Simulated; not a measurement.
# AlGaN2: random displacements, part 2 of 2

Aim: for AlGaN2, compute energies and forces of randomly disturbed cells.

DFT r2SCAN, scalar-relativistic, plane waves, PAW.

## Step 7: rms move = 0.088 Å

The input, input.yaml:

```yaml
crystal:
  lattice:
    - [3.0944160424, 0.0379092652, -0.0220988623]
    - [-1.5143776344, 2.8835680994, 0.1178993503]
    - [-0.0358109478, 0.1999352944, 4.7188362044]
  atoms:
    - { symbol: Al, position: [0.0285644087, -0.0181104955, 0.9929849508] }
    - { symbol: Ga, position: [0.6602301573, 0.3378782838, 0.5054779605] }
    - { symbol: "N", position: [0.6536926937, 0.3556201897, 0.1143784031] }
    - { symbol: "N", position: [-0.0091539264, -0.0087213113, 0.6235586955] }
basis:
  ecutwfc: 500
kpoints:
  mp_grid: { grid: [12, 12, 6] }
hamiltonian:
  xc: r2scan
scf:
  occupations: { method: gaussian, width: 0.05 }
output:
  forces: true
  stress: true
  eigenvalues: true
```

Launch:

```console
$ dft run input.yaml --threads 2 --pin off --max-ram 5120MiB --backend cpu --events-out ev --progress --plain --runs-dir out
```

Standard output:

```text
Warning: RAYON_NUM_THREADS=2 ignored (pool sized by the plan → 2); use --threads N
Engine: dft, x86_64-unknown-linux-gnu
Pseudopotentials: kind: paw
Pseudopotential: Al, paw, valence charge 3, recommended cutoff 500 eV (meta_gga), Al.paw
Pseudopotential: Ga, paw, valence charge 13, recommended cutoff 500 eV (meta_gga), Ga.paw
Pseudopotential: N, paw, valence charge 5, recommended cutoff 500 eV (meta_gga), N.paw
Functional definition: r2SCAN
  parameter k0 = 0.174
  parameter k1 = 0.065
  parameter a1 = 4.9479
  exchange = r2scan_x(k0 = k0, k1 = k1, a1 = a1)
  correlation = r2scan_c
Crystal: 4 atoms, lattice volume = 42.308 Å³
Basis set: ecut = 500 eV, 1067 PW (Γ), exchange–correlation on 96×96×144 points (64 copies of the dense FFT grid, shifted against one another)
Bands: 17, of which v1, the nominal top of the filled ones, is band 13 counted from 1 (12 counted from 0)
Symmetry: 1 space group operations
Space group: P1 (ITA 1), of the structure as read, at distance tolerance 3.5e-5 Å
k-points: 436 of 864 (time reversal used)
Non-local potential: Al, projectors of the file, l = 0: 2, l = 1: 2, l = 2: 1
Non-local potential: Ga, projectors of the file, l = 0: 2, l = 1: 2, l = 2: 3, l = 3: 1
Non-local potential: N, projectors of the file, l = 0: 2, l = 1: 2, l = 2: 1
PAW form: soft (Blöchl's): semilocal exchange-correlation on the pseudo side does not see the compensation charge
PAW frozen core: Al, regenerated for the run's functional (the file was generated under x = pbe(κ = 0.804, μ = 0.2195149727645171), c = pbe(β = 0.06672455060314922))
PAW frozen core: Ga, regenerated for the run's functional (the file was generated under x = pbe(κ = 0.804, μ = 0.2195149727645171), c = pbe(β = 0.06672455060314922))
PAW frozen core: N, regenerated for the run's functional (the file was generated under x = pbe(κ = 0.804, μ = 0.2195149727645171), c = pbe(β = 0.06672455060314922))
PAW one-centre angular grid: Al, 302 points (default); XC on 160 Gauss nodes
PAW one-centre angular grid: Ga, 590 points (default); XC on 160 Gauss nodes
PAW one-centre angular grid: N, 302 points (default); XC on 160 Gauss nodes
Initial density: superposition of atomic densities (neutral atoms: chi_scale 0, normalization atom), corrected by the library's trained network
Initial wavefunctions: pseudopotential atomic-orbital guess
Functional: x = r2scan, c = r2scan; τ floored in thin density (d = 2e-4 eV/Å³)
SCF iter   1: F=—  HF=-5103.864642 eV  |F-HF|=—  |Δ(HF+E_count)|=         —  Δρ=1.05e-2  dr2=2.98e-2  dr2_τ=2.87e-1  ethr=1.77e-3  ⟨swp⟩=5.4  Hψ=38323  notcnv=0
preconditioner: auto → none  [insulator: Δε(μ)=2.971 eV  Ē_g=16.819 eV  σ=0.050 eV  W_gap=1.00  n_scr=10 (ndim 8)  ℏωp=29.1 eV  f_vac=0.000  D(μ)=0.00/eV (n_scr^D=0)  ε∞_Penn≈4.0]
SCF iter   2: F=—  HF=-5103.970343 eV  |F-HF|=—  |Δ(HF+E_count)|=   1.06e-1  Δρ=4.70e-3  dr2=4.96e-3  dr2_τ=2.16e-4  ethr=1.15e-4  ⟨swp⟩=2.1  Hψ=18375  notcnv=0
SCF iter   3: F=—  HF=-5103.970280 eV  |F-HF|=—  |Δ(HF+E_count)|=   6.26e-5  Δρ=2.81e-3  dr2=1.19e-3  dr2_τ=6.64e-5  ethr=1.91e-5  ⟨swp⟩=2.0  Hψ=13868  notcnv=0
SCF iter   4: F=—  HF=-5103.970320 eV  |F-HF|=—  |Δ(HF+E_count)|=   4.00e-5  Δρ=5.87e-4  dr2=1.69e-4  dr2_τ=4.57e-5  ethr=4.58e-6  ⟨swp⟩=2.1  Hψ=11754  notcnv=0
SCF iter   5: F=—  HF=-5103.970278 eV  |F-HF|=—  |Δ(HF+E_count)|=   4.18e-5  Δρ=1.25e-4  dr2=6.51e-6  dr2_τ=5.67e-7  ethr=6.49e-7  ⟨swp⟩=2.1  Hψ=12898  notcnv=0
SCF iter   6: F=—  HF=-5103.970276 eV  |F-HF|=—  |Δ(HF+E_count)|=   1.74e-6  Δρ=4.86e-5  dr2=8.19e-7  dr2_τ=7.43e-8  ethr=2.50e-8  ⟨swp⟩=2.0  Hψ=12223  notcnv=0
SCF iter   7: F=—  HF=-5103.970276 eV  |F-HF|=—  |Δ(HF+E_count)|=   1.24e-8  Δρ=2.24e-5  dr2=1.93e-7  dr2_τ=1.15e-8  ethr=3.15e-9  ⟨swp⟩=2.0  Hψ=10302  notcnv=0
SCF iter   8: F=-5103.970276 eV  HF=-5103.970276 eV  |F-HF|=3.86e-9  |Δ(HF+E_count)|=   1.99e-8  Δρ=4.07e-6  dr2=6.73e-9  dr2_τ=8.91e-10  ethr=3.85e-10  ⟨swp⟩=4.0  Hψ=25221  notcnv=0
SCF 1 converged in 8 iterations: F = -5103.970276 eV  dr2 = 6.73e-9
SCF converged after 8 iterations
Free energy (F): -5103.970276 eV
Harris-Foulkes:  -5103.970276 eV  (|F-HF|=3.86e-9)
Internal energy: -5103.970276 eV  (E = F + TS)
E sigma→0 (E₀):  -5103.970276 eV
Fermi energy:    10.423699 eV
--- Per-component energies (eV) ---
  E_band       = -2.642382
  E_kinetic    = 411.183103
  E_local      = -2510.875562  (includes V_loc(G=0)·N_el)
  E_nonlocal   = 531.756355
  E_hartree    = 1145.716702
  E_xc         = -221.627965
  E_vxc        = -264.185363  (∫ρ·V_xc dr)
  E_paw        = -2740.200098  (= ΣΔE_a)
  E_vpaw       = -476.247558  (= ΣTr[D̂ρ^β])
  E_aug_tail   = -0.000003  (compensation charges beyond the density's cutoff)
  E_vtau       = 14.293909  (kinetic-family band-sum trace: ∫τ·v_τ [+ j·A + Jᵃ·Aᵃ] dr)
  E_ewald      = -1719.150502
  E_core_change = -0.772307  (= ΣΔE_core)
  E_smearing   = -0.000000  (= −TS)
  E_closure    = 0.000000  (closes the sum)
  Σ components = -5103.970276   (vs F -5103.970276, Δ=0.00e0)
--- Forces (eV/Å), atoms counted from 1 ---
  atom   1  Al    -1.30981831     0.62147347     2.66596015
  atom   2  Ga    -0.14208996     0.60253445     0.41169326
  atom   3  N      1.14800826    -0.65652268    -1.56753846
  atom   4  N      0.30389974    -0.56751222    -1.51010714
  max |Σ_I F_I| component: 2.70e-5 eV/Å
--- Stress (GPa, compression-positive) ---
        6.057872       0.447771       2.498722
        0.447779     -14.139524     -12.224017
        2.498770     -12.224046      39.352599
  P = ⅓ Tr σ = 10.4236 GPa (104.236 kbar)
--- Band table (eV; the first three rows and the last of 436) ---
  k-point 0: bands = ["-8.0545", "-6.4720", "-4.9461", "-4.9333", "-4.6683", "-4.6422", "-3.5670", "2.1653", "6.6656", "7.7550", "8.1882", "8.8250", "8.8961", "11.9513", "14.1477", "18.6227", "19.9239"]
  k-point 1: bands = ["-7.9506", "-6.5099", "-4.9462", "-4.9333", "-4.6696", "-4.6431", "-3.8420", "2.6507", "6.7423", "7.8014", "7.9946", "8.3880", "8.8119", "12.4441", "14.2738", "18.5530", "19.7222"]
  k-point 2: bands = ["-7.6875", "-6.6343", "-4.9464", "-4.9333", "-4.6734", "-4.6447", "-4.3347", "3.7753", "6.8642", "7.0688", "7.8798", "8.0204", "8.7047", "13.3101", "14.5357", "18.5269", "19.2895"]
  k-point 435: bands = ["-6.8360", "-5.9481", "-4.8243", "-4.7762", "-4.5984", "-4.0873", "-3.5017", "1.7913", "3.4088", "5.9758", "6.2841", "6.9707", "7.5072", "14.0926", "14.3472", "17.9346", "18.6418"]
```

Wall time 38 s (2 threads of Intel Xeon Platinum 8259CL at 2.50GHz (Skylake/Cascade Lake), shared host); peak memory 0.8 GiB.

## Step 8: Point rms move = 0.188 Å

The input, input.yaml:

```yaml
crystal:
  lattice:
    - [3.162948693, -0.112260019, -0.1642377027]
    - [-1.6786943747, 2.7093685593, 0.106859357]
    - [-0.2661452759, 0.0462939076, 5.1039232982]
  atoms:
    - { symbol: Al, position: [0.0010928149, 0.0575396458, 0.9925407052] }
    - { symbol: Ga, position: [0.697314041, 0.2848083084, 0.5124772694] }
    - { symbol: "N", position: [0.6839773977, 0.3672275062, 0.1289650979] }
    - { symbol: "N", position: [-0.0490509203, -0.0429087936, 0.6024169375] }
basis:
  ecutwfc: 500
kpoints:
  mp_grid: { grid: [12, 12, 6] }
hamiltonian:
  xc: r2scan
scf:
  occupations: { method: gaussian, width: 0.05 }
output:
  forces: true
  stress: true
  eigenvalues: true
```

Launch:

```console
$ dft run input.yaml --threads 2 --pin off --max-ram 5120MiB --backend cpu --events-out ev --progress --plain --runs-dir out
```

Standard output:

```text
[... 40 lines left out ...]
SCF 1 converged in 8 iterations: F = -5103.298258 eV  dr2 = 4.49e-9
SCF converged after 8 iterations
Free energy (F): -5103.298258 eV
Harris-Foulkes:  -5103.298258 eV  (|F-HF|=1.09e-9)
Internal energy: -5103.298258 eV  (E = F + TS)
E sigma→0 (E₀):  -5103.298258 eV
Fermi energy:    10.422918 eV
--- Per-component energies (eV) ---
  E_band       = -5.917588
  E_kinetic    = 409.902060
  E_local      = -2623.499512  (includes V_loc(G=0)·N_el)
  E_nonlocal   = 530.691046
  E_hartree    = 1199.973741
  E_xc         = -221.618054
  E_vxc        = -264.223901  (∫ρ·V_xc dr)
  E_paw        = -2738.312832  (= ΣΔE_a)
  E_vpaw       = -473.062039  (= ΣTr[D̂ρ^β])
  E_aug_tail   = -0.000004  (compensation charges beyond the density's cutoff)
  E_vtau       = 14.328880  (kinetic-family band-sum trace: ∫τ·v_τ [+ j·A + Jᵃ·Aᵃ] dr)
  E_ewald      = -1659.662395
  E_core_change = -0.772307  (= ΣΔE_core)
  E_smearing   = -0.000000  (= −TS)
  E_closure    = 0.000000  (closes the sum)
  Σ components = -5103.298258   (vs F -5103.298258, Δ=0.00e0)
--- Forces (eV/Å), atoms counted from 1 ---
  atom   1  Al     0.59687040    -1.20365608     1.22758325
  atom   2  Ga    -6.11011473     3.17688513    -2.94825129
  atom   3  N      0.05011955     0.20689197    -2.04633165
  atom   4  N      5.46315432    -2.18013038     3.76701249
  max |Σ_I F_I| component: 2.95e-5 eV/Å
--- Stress (GPa, compression-positive) ---
       16.174008      -7.224835      18.381747
       -7.224818      18.071874      -8.175864
       18.381753      -8.175865      -0.437057
  P = ⅓ Tr σ = 11.2696 GPa (112.696 kbar)
--- Band table (eV; the first three rows and the last of 436) ---
  k-point 0: bands = ["-8.5806", "-6.6206", "-5.3231", "-5.1396", "-4.8908", "-4.8519", "-3.8766", "1.9201", "6.8252", "8.0467", "8.4772", "8.8062", "9.1174", "11.7285", "15.0231", "18.6860", "20.0677"]
  k-point 1: bands = ["-8.5379", "-6.6225", "-5.3213", "-5.1391", "-4.8912", "-4.8522", "-4.0683", "2.3601", "6.8350", "7.9785", "8.1607", "8.5016", "9.0855", "12.2797", "15.0639", "18.5393", "19.8850"]
  k-point 2: bands = ["-8.4462", "-6.6271", "-5.3157", "-5.1377", "-4.8921", "-4.8530", "-4.4226", "3.4533", "6.6185", "6.9448", "8.0305", "8.5564", "9.0198", "13.1677", "15.1248", "18.0963", "19.5536"]
  k-point 435: bands = ["-7.4507", "-5.7924", "-5.0746", "-4.9302", "-4.8601", "-4.4509", "-3.7106", "0.7453", "2.9268", "6.4453", "7.0517", "7.3691", "7.9201", "13.1009", "15.0862", "17.9255", "18.5654"]
```

Wall time 37 s (2 threads of Intel Xeon Platinum 8259CL at 2.50GHz (Skylake/Cascade Lake), shared host); peak memory 0.83 GiB.

## Step 9: All points together

The scan, with free energies counted from the undisturbed cell:

```tsv
rms move (Å)	ΔE (meV/atom)	largest force (eV/Å)	shortest distance (Å)	pressure (GPa)	gap on the mesh (eV)
0.000	0.0	0.08	1.89	-0.4	3.37
0.079	224.4	2.90	1.82	-12.1	2.21
0.088	217.6	3.03	1.75	10.4	3.06
0.188	385.6	7.49	1.66	11.3	2.61
0.206	646.5	10.52	1.64	19.7	1.88
0.263	495.6	7.45	1.63	12.3	2.47
```

## Step 10: Outcome

What follows sums up all 2 parts.

```
      quantity                                     value
costliest cell  646.5 meV/atom at an rms move of 0.206 Å
```

In words: The cost runs from 217.6 to 646.5 meV/atom. Energy over the square of the rms move lies between 7.2 and 35.9 eV/Å² per atom; a harmonic solid under isotropic random moves would keep it roughly constant, while strain and close contacts change it. The gap on the mesh stays between 1.88 and 3.37 eV.
